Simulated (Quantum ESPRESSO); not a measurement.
# B2W in Quantum ESPRESSO: the effect of dispersion

Crystal: B2W.

```
CELL_PARAMETERS angstrom
3.02000 0.00000 0.00000
-1.51000 2.61540 0.00000
0.00000 0.00000 3.05000
ATOMIC_POSITIONS crystal
W 0.00000 0.00000 0.00000
B 0.66667 0.33333 0.50000
B 0.33333 0.66667 0.50000
```

Alike in all runs:

```yaml
Program: Quantum ESPRESSO 7.5
Task: phonons
Potentials_or_basis: GBRV 1.5 PBE
Cutoff: 762 eV
Density_cutoff: 6095 eV
k_mesh: 7 × 7 × 6
Occupations: cold, width 0.2 eV
Spin: no spin polarisation
```

Each run relaxes the cell or the atoms first.

```tsv
dispersion	functional	relaxed volume (Å³/atom)	highest phonon frequency (cm⁻¹)
none	PBE	?	?
D2	PBE	8.33	791
rVV10	rPW86PBE	8.95	813
rev-vdW-DF2	rev-vdW-DF2	8.79	812
```

Question: What does the run with dispersion none give?

Answer: Relaxed volume 8.84 Å³/atom; highest phonon frequency 784 cm⁻¹.

Caveats: the mesh is thin for the phonons of a metal; pairwise dispersion overbinds metals, which lowers pressure and volume (some runs); the potentials were made for another functional, which shifts forces and pressure (some runs).

Timing: 3 of the runs behind this (Quantum ESPRESSO) took 10 to 15 min of wall time each, on one thread of Intel Xeon Platinum 8259CL (Skylake/Cascade Lake). Among them: PBE+D2 phonon run, 10 min; PBE phonon run, 12 min. This isn't a like-for-like benchmark. The hosts were shared, so the times are rough.
